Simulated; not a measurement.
**YN: short molecular dynamics**

Aim: for YN, run short molecular dynamics at set temperatures.

Program: an electronic-structure code. Level of theory: DFT PBE, scalar-relativistic, plane waves, PAW. These are calculated values, not measurements.

### Step 1. Starting point

It takes space group Fm-3m (No. 225, cubic). The conventional cell has a = 4.877 Å, b = 4.877 Å, c = 4.877 Å, α = 90.00°, β = 90.00°, γ = 90.00°. Y (site symmetry m-3m) is surrounded by 6 N at 2.44 Å. N (site symmetry m-3m) has 6 Y at 2.44 Å as nearest neighbours.

Coordinates:

```cif
data_structure
_symmetry_space_group_name_H-M 'P 1'
_symmetry_Int_Tables_number 1
_cell_length_a 3.4486
_cell_length_b 3.4486
_cell_length_c 3.4486
_cell_angle_alpha 60.000
_cell_angle_beta 60.000
_cell_angle_gamma 60.000
_cell_volume 29.00
loop_
_atom_site_label
_atom_site_type_symbol
_atom_site_fract_x
_atom_site_fract_y
_atom_site_fract_z
_atom_site_occupancy
Y1 Y 0.00000 0.00000 0.00000 1
N1 N 0.50000 0.50000 0.50000 1
```

Source of the structure: the Crystallography Open Database.

### Step 2. A first look at the start

input.yaml

```yaml
crystal:
  lattice:
    - [0.0, 2.4385, 2.4385]
    - [2.4385, 0.0, 2.4385]
    - [2.4385, 2.4385, 0.0]
  atoms:
    - { symbol: "Y", position: [0.0, 0.0, 0.0] }
    - { symbol: "N", position: [0.5, 0.5, 0.5] }
basis:
  ecutwfc: 420
kpoints:
  mp_grid: { grid: [6, 6, 6] }
hamiltonian:
  xc: pbe
scf:
  occupations: { method: gaussian, width: 0.1 }
output:
  forces: true
  stress: true
  eigenvalues: true
```

The run is started by

```sh
$ dft run input.yaml --threads 4 --pin off --max-ram 5120MiB --backend cpu --events-out ev --progress --plain --runs-dir out
```

Standard output (excerpt; [...] marks lines left out):

```text
[...]
SCF converged after 6 iterations
Free energy (F): -4236.067290 eV
[...]
E sigma→0 (E₀):  -4236.066903 eV
Entropy (-TS):   -0.000774 eV (-0.387 meV/atom)
Fermi energy:    12.167476 eV
[...]
--- Forces (eV/Å), atoms counted from 1 ---
  atom   1  Y     -0.00000000     0.00000000    -0.00000000
  atom   2  N      0.00000000    -0.00000000    -0.00000000
[...]
--- Stress (GPa, compression-positive) ---
        3.078193       0.000000       0.000000
        0.000000       3.078193      -0.000000
       -0.000000      -0.000000       3.078193
  P = ⅓ Tr σ = 3.0782 GPa (30.782 kbar)
--- Band table (eV; the first three rows and the last of 16) ---
  k-point 0: bands = ["-28.6947", "-8.3423", "-8.3423", "-8.3423", "-0.8249", "12.0835", "12.0835", "12.0835", "15.2280", "15.2280", "15.2280", "16.3156"]
[...]
```

Wall time 0.28 s (4 threads of Arm Neoverse V1, shared host); peak memory 0.27 GiB.

No relaxation comes first: the listed cell is the starting point.

### Step 3. The perfect supercell on the trajectory's mesh

input.yaml

```yaml
crystal:
  lattice:
    - [4.877, 0.0, -4.877]
    - [0.0, 4.877, -4.877]
    - [4.877, 4.877, 0.0]
  atoms:
    - { symbol: "Y", position: [0.5, 0.5, 0.0] }
    - { symbol: "Y", position: [0.5, 0.5, 0.5] }
    - { symbol: "Y", position: [0.5, 0.0, 0.0] }
    - { symbol: "Y", position: [0.5, 0.0, 0.5] }
    - { symbol: "Y", position: [0.0, 0.5, 0.0] }
    - { symbol: "Y", position: [0.0, 0.5, 0.5] }
    - { symbol: "Y", position: [0.0, 0.0, 0.0] }
    - { symbol: "Y", position: [0.0, 0.0, 0.5] }
    - { symbol: "N", position: [0.25, 0.25, 0.75] }
    - { symbol: "N", position: [0.25, 0.25, 0.25] }
    - { symbol: "N", position: [0.25, 0.75, 0.75] }
    - { symbol: "N", position: [0.25, 0.75, 0.25] }
    - { symbol: "N", position: [0.75, 0.25, 0.75] }
    - { symbol: "N", position: [0.75, 0.25, 0.25] }
    - { symbol: "N", position: [0.75, 0.75, 0.75] }
    - { symbol: "N", position: [0.75, 0.75, 0.25] }
  symmetry: { detect: false }
basis:
  ecutwfc: 420
kpoints:
  mp_grid: { grid: [2, 2, 2], shift: [0.5, 0.5, 0.5] }
hamiltonian:
  xc: pbe
scf:
  occupations: { method: gaussian, width: 0.1 }
output:
  forces: true
  stress: true
  eigenvalues: true
```

The run is started by

```sh
$ dft run input.yaml --threads 4 --pin off --max-ram 5120MiB --backend cpu --events-out ev --progress --plain --runs-dir out
```

Standard output (excerpt; [...] marks lines left out):

```text
Warning: RAYON_NUM_THREADS=4 ignored (pool sized by the plan → 4); use --threads N
[...]
Pseudopotentials: kind: paw
Pseudopotential: Y, paw, valence charge 11, recommended cutoff 420 eV (normal), Y.paw
Pseudopotential: N, paw, valence charge 5, recommended cutoff 420 eV (normal), N.paw
Functional definition: PBE
[...]
Crystal: 16 atoms, lattice volume = 232.000 Å³
Basis set: ecut = 420 eV, 4573 PW (Γ), exchange–correlation on 96×96×96 points (8 copies of the dense FFT grid, shifted against one another)
Bands: 80, of which v1, the nominal top of the filled ones, is band 64 counted from 1 (63 counted from 0)
Symmetry: 1 space group operations
k-points: 4 of 8 (time reversal used)
[...]
SCF iter   1: F=—  HF=-33888.634936 eV  |F-HF|=—  |Δ(HF+E_count)|=         —  Δρ=1.92e-3  dr2=2.98e-3  ethr=1.77e-3  ⟨swp⟩=5.2  Hψ=1127  notcnv=0  defer=6
[...]
SCF iter   6: F=-33888.623838 eV  HF=-33888.623838 eV  |F-HF|=2.96e-8  |Δ(HF+E_count)|=   8.64e-7  Δρ=5.69e-6  dr2=5.87e-8  ethr=7.81e-11  ⟨swp⟩=6.0  Hψ=1294  notcnv=0
[...]
SCF converged after 6 iterations
Free energy (F): -33888.623838 eV
[...]
E sigma→0 (E₀):  -33888.623838 eV
Fermi energy:    12.368865 eV
[...]
--- Forces (eV/Å), atoms counted from 1 ---
  atom   1  Y      0.00001772     0.00000759    -0.00003436
  atom   2  Y     -0.00000804    -0.00001693     0.00002778
  atom   3  Y     -0.00002811    -0.00003425     0.00000815
  atom   4  Y      0.00003314     0.00002726    -0.00001734
  atom   5  Y     -0.00003337    -0.00002719     0.00001747
  atom   6  Y      0.00002764     0.00003396    -0.00000756
  atom   7  Y      0.00000801     0.00001738    -0.00002765
  atom   8  Y     -0.00001679    -0.00000739     0.00003411
[...]
--- Stress (GPa, compression-positive) ---
        2.928169      -0.417665       0.417663
       -0.417665       2.928164       0.417665
        0.417663       0.417665       2.928179
  P = ⅓ Tr σ = 2.9282 GPa (29.282 kbar)
--- Band table (eV) ---
[...]
```

It took 1.8 s on 4 threads of Arm Neoverse V1, shared host; peak memory 0.62 GiB.

### Step 4. The perfect supercell under the smearing of the next run

Edit input.yaml of step 3 so:

```diff
@@ -22,3 +22,2 @@
     - { symbol: "N", position: [0.75, 0.75, 0.25] }
-  symmetry: { detect: false }
 basis:
@@ -30,3 +29,3 @@
 scf:
-  occupations: { method: gaussian, width: 0.1 }
+  occupations: { method: fermi_dirac, width: 0.2241 }
 output:
```

The run is started by

```sh
$ dft run input.yaml --threads 4 --pin off --max-ram 5120MiB --backend cpu --events-out ev --progress --plain --runs-dir out
```

Standard output (excerpt; [...] marks lines left out):

```text
[...]
SCF converged after 6 iterations
Free energy (F): -33888.651660 eV
[...]
E sigma→0 (E₀):  -33888.579162 eV
Entropy (-TS):   -0.144996 eV (-9.062 meV/atom)
Fermi energy:    12.431419 eV
[...]
--- Forces (eV/Å), atoms counted from 1 ---
  atom   1  Y      0.00000000    -0.00000000    -0.00000000
  atom   2  Y      0.00000000    -0.00000000    -0.00000000
  atom   3  Y      0.00000000    -0.00000000    -0.00000000
  atom   4  Y      0.00000000    -0.00000000    -0.00000000
  atom   5  Y      0.00000000    -0.00000000    -0.00000000
  atom   6  Y      0.00000000    -0.00000000     0.00000000
  atom   7  Y      0.00000000    -0.00000000     0.00000000
  atom   8  Y      0.00000000    -0.00000000    -0.00000000
[...]
--- Stress (GPa, compression-positive) ---
        2.928476      -0.360129       0.360129
       -0.360129       2.928476       0.360129
        0.360129       0.360129       2.928476
  P = ⅓ Tr σ = 2.9285 GPa (29.285 kbar)
--- Band table (eV) ---
[...]
```

Wall time 1 s (4 threads of Arm Neoverse V1, shared host); peak memory 0.52 GiB.

### Step 5. Dynamics at 2600 K

95 steps of 1 fs with a Langevin thermostat, velocities drawn for 2600 K, at 1.10 times the reference volume.

Edit input.yaml of step 4 so:

```diff
@@ -2,5 +2,5 @@
   lattice:
-    - [4.877, 0.0, -4.877]
-    - [0.0, 4.877, -4.877]
-    - [4.877, 4.877, 0.0]
+    - [5.0344301231, 0.0, -5.0344301231]
+    - [0.0, 5.0344301231, -5.0344301231]
+    - [5.0344301231, 5.0344301231, 0.0]
   atoms:
@@ -30,2 +30,4 @@
   occupations: { method: fermi_dirac, width: 0.2241 }
+  lower_state_search: "off"
+  convergence: { dr2_threshold: 1.0e-07 }
 output:
@@ -33,2 +35,9 @@
   stress: true
-  eigenvalues: true
+md:
+  timestep: 1.0
+  n_steps: 95
+  ensemble: nvt_langevin
+  temperature: 2600.0
+  initial_velocities: maxwell_boltzmann
+  seed: 18220
+  friction: 0.02
```

The run is started by

```sh
$ dft run input.yaml --threads 4 --pin off --max-ram 5120MiB --backend cpu --events-out ev --progress --plain --runs-dir out
```

Standard output (excerpt; [...] marks lines left out):

```text
Warning: md: disabling space-group detection — thermal motion breaks the input geometry's symmetry, so no spatial operation reduces the k-mesh or symmetrises the density; time reversal is kept, so that k and −k are solved as one point where they differ and the mesh holds both, and exact [...]
Warning: output.stress: scf.convergence.dr2_threshold = 1e-7 eV (the SCF's general default) is looser than the 1.6e-9 eV advised for a printed stress (1e-10 eV for each atom of the cell: 16). What an SCF threshold leaves in a stress goes as its square root, and in the free energy as the [...]
Warning: RAYON_NUM_THREADS=4 ignored (pool sized by the plan → 4); use --threads N
band count auto-derived: 87 (N_el = 128.0; filled up to band 64; 80 by the electrons, moments and atoms)
[...]
Pseudopotentials: kind: paw
Pseudopotential: Y, paw, valence charge 11, recommended cutoff 420 eV (normal), Y.paw
Pseudopotential: N, paw, valence charge 5, recommended cutoff 420 eV (normal), N.paw
Functional definition: PBE
[...]
Crystal: 16 atoms, lattice volume = 255.200 Å³
Basis set: ecut = 420 eV, 5029 PW (Γ), exchange–correlation on 96×96×96 points (8 copies of the dense FFT grid, shifted against one another)
Bands: 87, of which v1, the nominal top of the filled ones, is band 64 counted from 1 (63 counted from 0)
Symmetry: 1 space group operations
k-points: 4 of 8 (time reversal used)
[...]
SCF iter   1: F=—  HF=-33888.028623 eV  |F-HF|=—  |Δ(HF+E_count)|=         —  Δρ=1.92e-3  dr2=7.03e-3  ethr=1.77e-3  ⟨swp⟩=4.5  Hψ=1311  notcnv=0
[...]
md step     0: t =     0.00 fs  T =  2437.5 K  F+E_penalty+E_count = -33888.02342830 eV  E_kin = 5.041140 eV  P_inst = -8.3707 GPa  (6 SCF iters)
[...]
md step     6: t =     6.00 fs  T =  2083.5 K  F+E_penalty+E_count = -33887.57711743 eV  E_kin = 4.308986 eV  P_inst = -7.9470 GPa  (4 SCF iters)
[...]
md step    12: t =    12.00 fs  T =  2119.3 K  F+E_penalty+E_count = -33886.81041250 eV  E_kin = 4.383139 eV  P_inst = -6.4892 GPa  (4 SCF iters)
[...]
md step    18: t =    18.00 fs  T =  1875.0 K  F+E_penalty+E_count = -33886.10168053 eV  E_kin = 3.877840 eV  P_inst = -5.0399 GPa  (4 SCF iters)
[...]
md step    23: t =    23.00 fs  T =  1588.4 K  F+E_penalty+E_count = -33885.50120180 eV  E_kin = 3.285074 eV  P_inst = -3.4655 GPa  (4 SCF iters)
md step    24: t =    24.00 fs  T =  1535.0 K  F+E_penalty+E_count = -33885.38176060 eV  E_kin = 3.174704 eV  P_inst = -3.1356 GPa  (4 SCF iters)
```

### Step 6. More of the same log: dynamics (nvt_langevin) at 2600 K, volume x 1.1

Output, continued (excerpt; [...] marks lines left out):

```text
md step    25: t =    25.00 fs  T =  1610.5 K  F+E_penalty+E_count = -33885.24758435 eV  E_kin = 3.330693 eV  P_inst = -2.6640 GPa  (4 SCF iters)
[...]
md step    42: t =    42.00 fs  T =  1410.6 K  F+E_penalty+E_count = -33884.29425404 eV  E_kin = 2.917382 eV  P_inst = -0.2660 GPa  (4 SCF iters)
[...]
md step    59: t =    59.00 fs  T =  1827.5 K  F+E_penalty+E_count = -33884.94291826 eV  E_kin = 3.779544 eV  P_inst = -1.5317 GPa  (4 SCF iters)
[...]
md step    76: t =    76.00 fs  T =  1963.9 K  F+E_penalty+E_count = -33884.27147304 eV  E_kin = 4.061759 eV  P_inst = -2.0589 GPa  (4 SCF iters)
[...]
md step    93: t =    93.00 fs  T =  2945.4 K  F+E_penalty+E_count = -33885.44069210 eV  E_kin = 6.091525 eV  P_inst = -4.0041 GPa  (4 SCF iters)
md step    94: t =    94.00 fs  T =  2868.5 K  F+E_penalty+E_count = -33885.41970091 eV  E_kin = 5.932523 eV  P_inst = -4.0371 GPa  (4 SCF iters)
[...]
SCF converged after 6 iterations
Free energy (F): -33885.385375 eV
[...]
E sigma→0 (E₀):  -33885.310124 eV
Entropy (-TS):   -0.150503 eV (-9.406 meV/atom)
Fermi energy:    11.273138 eV
[...]
--- Forces (eV/Å), atoms counted from 1 ---
  atom   1  Y     -1.21888158    -0.93696541    -0.22480296
  atom   2  Y     -0.33565623    -0.59008995     1.13951561
  atom   3  Y      0.52854919     0.73961054     0.29967619
  atom   4  Y      0.25971337     1.17269034    -0.40354031
  atom   5  Y      0.53803630    -0.82825858     0.11359716
  atom   6  Y      1.84262110     0.71535272     0.67065548
  atom   7  Y     -0.65740500     0.75646041    -0.97229354
  atom   8  Y      0.61949910    -0.81721601    -0.14795353
[...]
--- Stress (GPa, compression-positive) ---
       -6.628057      -0.473920       0.361910
       -0.473920      -8.260461      -0.247531
        0.361910      -0.247531      -4.467235
  P = ⅓ Tr σ = -6.4519 GPa (-64.519 kbar)
--- MD trajectory: 95 steps, t = 0.0 → 95.0 fs ---
  final state: T = 2959.8 K   F+E_penalty+E_count = -33885.38537531 eV   E_kin = 6.121433 eV
```

Wall time 2.9 min (4 threads of Arm Neoverse V1, shared host); peak memory 0.74 GiB.

### Step 7. Traces and frames

One row in 5; energies are changes from the first frame, and the pressure holds the kinetic part:

```
time (fs)  T (K)  potential (meV/atom)  pressure (GPa)
      0.0   2438                   0.0            -8.4
      5.0   2089                  20.5            -8.1
     10.0   2001                  60.4            -7.1
     15.0   1886                  98.5            -5.9
     20.0   1722                 134.6            -4.5
     25.0   1610                 173.5            -2.7
     30.0   1429                 211.0            -1.1
     35.0   1670                 232.7            -0.1
     40.0   1608                 238.1             0.0
     45.0   1701                 220.9            -0.3
     50.0   1550                 206.2            -1.0
     55.0   1776                 198.1            -1.2
     60.0   1874                 193.3            -1.6
     65.0   2010                 217.3            -1.4
     70.0   1712                 239.5            -1.6
     75.0   1951                 238.6            -1.9
     80.0   1907                 207.6            -3.0
     85.0   2390                 176.0            -3.8
     90.0   2319                 161.6            -4.5
     95.0   2960                 164.9            -3.9
```

Frames as positions (Å) and forces (eV/Å):

```xyz
16
Lattice="5.034 0.000 -5.034 0.000 5.034 -5.034 5.034 5.034 0.000" Properties=species:S:1:pos:R:3:forces:R:3 pbc="T T T" time_fs=63.0 T_K=2232
Y     2.742    2.677   -5.014   -2.890   -0.930    0.165
Y     5.046    5.295   -5.241    0.014   -1.118    1.934
Y     2.200   -0.039   -2.478    0.882    0.080   -0.248
Y     4.961    2.476   -2.354    1.097    1.346   -1.169
Y    -0.100    2.455   -2.404   -1.028    0.342   -0.882
Y     2.489    4.976   -2.522    0.827    1.398   -0.059
Y    -0.134   -0.238    0.274    0.827    1.156   -1.124
Y     2.315    2.555   -0.184   -0.468   -0.278    3.046
N     4.945    5.059   -2.546    0.417    0.533    0.068
N     2.729    2.677   -2.307   -1.101   -0.439   -1.171
N     5.323    7.635   -4.984   -1.461   -0.404   -0.329
N     2.181    5.227   -4.924    1.213    0.185   -0.875
N     7.757    5.333   -5.088   -1.714   -0.753    0.119
N     4.780    3.046   -5.178    3.188   -1.138   -0.149
N     7.564    7.787   -7.662    0.123   -0.386    0.370
N     5.070    5.092   -7.528    0.077    0.407    0.303
16
Lattice="5.034 0.000 -5.034 0.000 5.034 -5.034 5.034 5.034 0.000" Properties=species:S:1:pos:R:3:forces:R:3 pbc="T T T" time_fs=95.0 T_K=2960
Y     2.611    2.669   -4.910   -1.219   -0.937   -0.225
Y     4.940    5.262   -5.044   -0.336   -0.590    1.140
Y     2.195    0.040   -2.439    0.529    0.740    0.300
Y     4.894    2.498   -2.351    0.260    1.173   -0.404
Y    -0.250    2.538   -2.425    0.538   -0.828    0.114
Y     2.312    5.066   -2.604    1.843    0.715    0.671
Y    -0.208   -0.069    0.284   -0.657    0.756   -0.972
Y     2.269    2.683   -0.011    0.619   -0.817   -0.148
N     4.848    5.155   -2.650   -0.506   -0.500    1.046
N     2.199    2.631   -2.413    0.989    0.874    0.295
N     4.980    7.538   -4.705   -0.486    1.713   -1.728
N     2.591    5.150   -5.132   -1.405   -0.153    1.648
N     7.524    5.315   -4.764    0.103   -1.443   -1.130
N     5.139    2.696   -5.048   -1.726   -0.352    0.851
N     7.410    7.511   -7.236   -0.757    0.294   -0.933
N     4.559    5.305   -7.480    2.212   -0.646   -0.524
```

Pair distribution functions g(r) over the second half, up to half the cell's height:

```
r (Å)  N-Y
 1.95  0.0
 2.05  0.2
 2.15  1.6
 2.25  2.5
 2.35  4.2
 2.45  5.1
 2.55  3.1
 2.65  3.2
 2.75  2.1
 2.85  1.2
```

### Step 8. What came out

```
                                                 quantity                 value
               mean temperature, second half (2600 K run)  2019 K, spread 344 K
                  mean pressure, second half (2600 K run)              -2.3 GPa
mean potential energy above the perfect cell (2600 K run)          241 meV/atom
       mean square move, first to last frame (2600 K run)     N 0.08, Y 0.04 Å²
```

What this shows: Over the second half of the 2600 K run the temperature averages 2019 K, with a standard deviation of 344 K. Among the stored frames no atom gets farther than 0.6 Å from its first place (drift of the whole removed), against a shortest distance of 2.52 Å, so within this short run the atoms stay near their sites. Runs this short are not equilibrated, so the means are rough.
